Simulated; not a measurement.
# C2H4ClNOSi: single points with varied inputs, part 2 of 2

Gaussian basis; the settings change from run to run. Earlier steps stand in the parts before.

## 8. B3LYP5/def2-SVPD

This run has density fitting with def2-universal-jkfit.

The input, in.yaml:

```yaml
crystal:
  periodic: [false, false, false]
  atoms:
    - {symbol: N, position_ang: [-2.026055, -1.318422, 0.208872]}
    - {symbol: C, position_ang: [-1.048473, -0.629772, 0.538643]}
    - {symbol: O, position_ang: [-0.086859, -0.497033, 1.467826]}
    - {symbol: C, position_ang: [-0.160493, 0.475539, 0.338746]}
    - {symbol: Si, position_ang: [1.316944, 0.480175, -0.842916]}
    - {symbol: Cl, position_ang: [-0.718399, 2.068869, 0.794122]}
    - {symbol: H, position_ang: [-2.197021, -2.078798, 0.865053]}
    - {symbol: H, position_ang: [0.911268, 1.203582, -2.069285]}
    - {symbol: H, position_ang: [1.658751, -0.931260, -1.136034]}
    - {symbol: H, position_ang: [2.433437, 1.175920, -0.162127]}
basis:
  gaussian: {orbitals: def2-SVPD, fitting: {mean_field: def2-universal-jkfit}}
hamiltonian: {xc: {name: B3LYP5}}
output: {forces: true}
```

Started as:

```sh
$ dft run in.yaml --threads 4 --pin off --events-out ev --progress --plain --max-ram 10444MiB
```

Standard output, shortened:

```text
Functional definition: B3LYP5
  name "B3LYP5"
  cite "Stephens, Devlin, Chabalowski & Frisch, J. Phys. Chem. 98, 11623 (1994) doi:10.1021/j100096a001"
  cite "Becke, Phys. Rev. A 38, 3098 (1988) doi:10.1103/PhysRevA.38.3098"
  cite "Lee, Yang & Parr, Phys. Rev. B 37, 785 (1988) doi:10.1103/PhysRevB.37.785"
  cite "Vosko, Wilk & Nusair, Can. J. Phys. 58, 1200 (1980) doi:10.1139/p80-159"
[...]
632 factors; integrals over basis functions are off by at most 3.4e-1 eV
[...]
mean field -26058.75502341 eV, -957.6415838517 hartree, gradient 3.3e-5 eV, S^2 0.000000; 0 other end points of the search recorded, 0 dependent functions left out
[...]
reference -26058.75532424 eV, -957.6415949069 hartree; 31, 31 occupied and 135, 135 virtual orbitals, 632 factors
Total energy: -26058.75532424 eV, -957.6415949069 hartree
Atom 0 at    -2.026055    -1.318422     0.208872 Å, force    -0.397895    -0.272673    -0.133727 eV/Å
Atom 1 at    -1.048473    -0.629772     0.538643 Å, force     0.010456     0.052679    -0.104189 eV/Å
Atom 2 at    -0.086859    -0.497033     1.467826 Å, force     0.235977    -0.182159     0.451451 eV/Å
Atom 3 at    -0.160493     0.475539     0.338746 Å, force     0.167108    -0.055549    -0.193858 eV/Å
Atom 4 at     1.316944     0.480175    -0.842916 Å, force     0.247825    -0.008299    -0.193538 eV/Å
Atom 5 at    -0.718399     2.068869     0.794122 Å, force    -0.220803     0.639487     0.182689 eV/Å
Atom 6 at    -2.197021    -2.078798     0.865053 Å, force    -0.117865    -0.172654     0.057364 eV/Å
Atom 7 at     0.911268     1.203582    -2.069285 Å, force    -0.013837     0.037737    -0.077832 eV/Å
Atom 8 at     1.658751    -0.931260    -1.136034 Å, force     0.021283    -0.076302    -0.019948 eV/Å
Atom 9 at     2.433437     1.175920    -0.162127 Å, force     0.067751     0.037733     0.031586 eV/Å
Dipole moment:     0.320016    -0.067390    -0.085069 e Å
```

It took 1.2 s on 4 threads of Intel Xeon 6975P-C, shared host.

Largest force 0.701 eV/Å, dipole 1.62 D.

## 9. r2SCAN50/aug-cc-pVTZ

Options: unrestricted orbitals, coordinates scaled by 1.25, D3(BJ) with three-body dispersion.

The input, in.yaml:

```yaml
crystal:
  periodic: [false, false, false]
  atoms:
    - {symbol: N, position_ang: [-2.532569, -1.648028, 0.261090]}
    - {symbol: C, position_ang: [-1.310591, -0.787215, 0.673303]}
    - {symbol: O, position_ang: [-0.108573, -0.621292, 1.834783]}
    - {symbol: C, position_ang: [-0.200616, 0.594424, 0.423433]}
    - {symbol: Si, position_ang: [1.646180, 0.600219, -1.053646]}
    - {symbol: Cl, position_ang: [-0.897998, 2.586086, 0.992652]}
    - {symbol: H, position_ang: [-2.746276, -2.598498, 1.081316]}
    - {symbol: H, position_ang: [1.139085, 1.504478, -2.586606]}
    - {symbol: H, position_ang: [2.073439, -1.164075, -1.420043]}
    - {symbol: H, position_ang: [3.041797, 1.469900, -0.202659]}
basis:
  gaussian: {orbitals: aug-cc-pVTZ}
magnetization: {spin_polarized: true, initial_magnetization: 0}
hamiltonian: {xc: {name: r2SCAN50}, dispersion: d3bjatm}
output: {forces: true}
```

Same command.

Standard output, shortened:

```text
Functional definition: r2SCAN50
  name "r2SCAN50"
  cite "Bursch, Neugebauer, Ehlert & Grimme, J. Chem. Phys. 156, 134105 (2022) doi:10.1063/5.0086040"
  cite "Furness, Kaplan, Ning, Perdew & Sun, J. Phys. Chem. Lett. 11, 8208 (2020) doi:10.1021/acs.jpclett.0c02405"
  cite "Furness, Kaplan, Ning, Perdew & Sun, J. Phys. Chem. Lett. 11, 9248 (2020) doi:10.1021/acs.jpclett.0c03077"
  parent r2scan
[...]
1962 factors; their error is unknown
[...]
mean field -26058.02814131 eV, -957.6148714273 hartree, gradient 2.3e-5 eV, S^2 0.593478; 8 other end points of the search recorded, 0 dependent functions left out
[...]
reference -26058.02816248 eV, -957.6148722051 hartree; 31, 31 occupied and 345, 345 virtual orbitals, 1962 factors
Total energy: -26058.12992826 eV, -957.6186120287 hartree
Atom 0 at    -2.532569    -1.648028     0.261090 Å, force     5.483736     1.241565     4.896388 eV/Å
Atom 1 at    -1.310591    -0.787215     0.673303 Å, force     0.652807    -0.085884     1.266899 eV/Å
Atom 2 at    -0.108573    -0.621292     1.834783 Å, force    -4.215838     1.476266    -6.218764 eV/Å
Atom 3 at    -0.200616     0.594424     0.423433 Å, force    -2.141185    -3.170461     1.828480 eV/Å
Atom 4 at     1.646180     0.600219    -1.053646 Å, force     0.249838     0.110833    -0.030945 eV/Å
Atom 5 at    -0.897998     2.586086     0.992652 Å, force     1.219212    -3.766778    -0.977531 eV/Å
Atom 6 at    -2.746276    -2.598498     1.081316 Å, force     1.596653     4.242841    -2.989403 eV/Å
Atom 7 at     1.139085     1.504478    -2.586606 Å, force     0.818981    -1.697296     2.959065 eV/Å
Atom 8 at     2.073439    -1.164075    -1.420043 Å, force    -0.934940     3.285195     0.780849 eV/Å
Atom 9 at     3.041797     1.469900    -0.202659 Å, force    -2.729265    -1.636280    -1.515040 eV/Å
Dipole moment:     0.503256    -0.338147    -0.546000 e Å
```

Run time: 95 s. Hardware: 4 threads of Intel Xeon 6975P-C, shared host; peak memory 3.1 GiB.

Largest force 7.657 eV/Å, dipole 3.92 D, ⟨S²⟩ 0.593. The spin excess of 0.59 shows a contaminated determinant.

## 10. CAM-B3LYP/aug-cc-pVTZ

Options: atoms shaken by 0.03 Å, finite nuclei, the search for lower states set to full.

The input, in.yaml:

```yaml
crystal:
  periodic: [false, false, false]
  atoms:
    - {symbol: N, position_ang: [-2.079392, -1.322984, 0.207183]}
    - {symbol: C, position_ang: [-1.051187, -0.642465, 0.539291]}
    - {symbol: O, position_ang: [-0.080311, -0.537730, 1.430410]}
    - {symbol: C, position_ang: [-0.148845, 0.479551, 0.389879]}
    - {symbol: Si, position_ang: [1.294457, 0.456468, -0.804855]}
    - {symbol: Cl, position_ang: [-0.777354, 2.056047, 0.755522]}
    - {symbol: H, position_ang: [-2.226189, -2.106000, 0.878101]}
    - {symbol: H, position_ang: [0.941582, 1.176856, -2.032832]}
    - {symbol: H, position_ang: [1.700645, -0.948858, -1.105081]}
    - {symbol: H, position_ang: [2.419180, 1.223991, -0.216388]}
basis:
  gaussian: {orbitals: aug-cc-pVTZ, nuclear_model: gaussian}
hamiltonian: {xc: {name: CAM-B3LYP}}
scf: {lower_state_search: full}
output: {forces: true}
```

Launched as before.

Standard output, shortened:

```text
Functional definition: CAM-B3LYP
  name "CAM-B3LYP"
  cite "Yanai, Tew & Handy, Chem. Phys. Lett. 393, 51 (2004) doi:10.1016/j.cplett.2004.06.011"
  cite "Iikura, Tsuneda, Yanai & Hirao, J. Chem. Phys. 115, 3540 (2001) doi:10.1063/1.1383587"
  cite "Becke, Phys. Rev. A 38, 3098 (1988) doi:10.1103/PhysRevA.38.3098"
  cite "Lee, Yang & Parr, Phys. Rev. B 37, 785 (1988) doi:10.1103/PhysRevB.37.785"
  cite "Vosko, Wilk & Nusair, Can. J. Phys. 58, 1200 (1980) doi:10.1139/p80-159"
[...]
  # Exact exchange under (alpha + beta erf(omega r))/r, Becke's under what is left of 1/r.
[...]
1782 factors; their error is unknown
603 factors; integrals over basis functions are off by at most 3.0e-5 eV
[...]
mean field -26075.16801766 eV, -958.2447502651 hartree, gradient 2.3e-5 eV, S^2 0.000000; 0 other end points of the search recorded, 0 dependent functions left out
[...]
Atom 0 at    -2.079392    -1.322984     0.207183 Å, force     1.969346     0.654395     1.265276 eV/Å
Atom 1 at    -1.051187    -0.642465     0.539291 Å, force    -2.068156    -0.941092    -1.223685 eV/Å
Atom 2 at    -0.080311    -0.537730     1.430410 Å, force     0.300929    -0.232019     1.469945 eV/Å
Atom 3 at    -0.148845     0.479551     0.389879 Å, force    -0.639835    -0.671034    -1.170437 eV/Å
Atom 4 at     1.294457     0.456468    -0.804855 Å, force     0.843969     0.092865    -0.378690 eV/Å
Atom 5 at    -0.777354     2.056047     0.755522 Å, force    -0.018177     0.375414     0.470257 eV/Å
Atom 6 at    -2.226189    -2.106000     0.878101 Å, force     0.136258     0.660242    -0.584141 eV/Å
Atom 7 at     0.941582     1.176856    -2.032832 Å, force    -0.256467    -0.024671    -0.165769 eV/Å
Atom 8 at     1.700645    -0.948858    -1.105081 Å, force    -0.192512     0.258854     0.162561 eV/Å
Atom 9 at     2.419180     1.223991    -0.216388 Å, force    -0.075354    -0.172953     0.154684 eV/Å
Dipole moment:     0.328931    -0.057677    -0.010708 e Å
```

Run time: 11 s. Hardware: 4 threads of Intel Xeon 6975P-C, shared host; peak memory 2.3 GiB.

Largest force 2.581 eV/Å, dipole 1.60 D.

## 11. The runs in one table

| level | charge | multiplicity | geometry | functions | energy (eV) | time |
| --- | --- | --- | --- | --- | --- | --- |
| SVWN5/STO-3G | 0 | 1 | relaxed, point charge | 42 | -25696.850 | 0.2 s |
| B3LYP5/STO-3G | -1 | 2 | relaxed | 42 | -25760.248 | 0.6 s |
| HF/pcseg-2 | 0 | 3 | relaxed | 244 | -26004.520 | 17 s |
| wB97/aug-cc-pVDZ | 0 | 1 | relaxed | 182 | -26073.966 | 3.6 s |
| CAM-B3LYP/x2c-TZVPPall | 0 | 1 | relaxed | 264 | -26133.645 | 4.8 s |
| LC-wPBE/def2-SVPD | 0 | 1 | scaled | 166 | -26050.881 | 6 s |
| B3LYP5/def2-SVPD | 0 | 1 | relaxed | 166 | -26058.755 | 1.2 s |
| r2SCAN50/aug-cc-pVTZ | 0 | 1 | scaled | 376 | -26058.130 | 95 s |
| CAM-B3LYP/aug-cc-pVTZ | 0 | 1 | shaken | 376 | -26075.168 | 11 s |

## 12. Summary of results

What follows sums up all 2 parts.

```
                                         quantity                       value
                                             runs                           9
                                         quickest         SVWN5/STO-3G, 0.2 s
                                          slowest  r2SCAN50/aug-cc-pVTZ, 95 s
spread of total energies, same state and geometry                     74.9 eV
                  dipole, same state and geometry              1.61 to 1.74 D
```

What this shows: r2SCAN50/aug-cc-pVTZ took 473 times as long as SVWN5/STO-3G. The jobs differ in tasks and options as well as level. Some of these runs are scalar-relativistic and others not, which shifts the totals of all-electron atoms past neon by several eV an atom and more; core potentials, where a basis has them, take the core out of the total altogether. At the PBE0-D4/def2-TZVP geometry and in the same state, the sound runs without point charges leave forces up to 0.84 eV/Å (wB97/aug-cc-pVDZ), against 7.7 eV/Å where the atoms were moved. At that geometry and state the dipole changes by 8 % between the lowest and highest value.
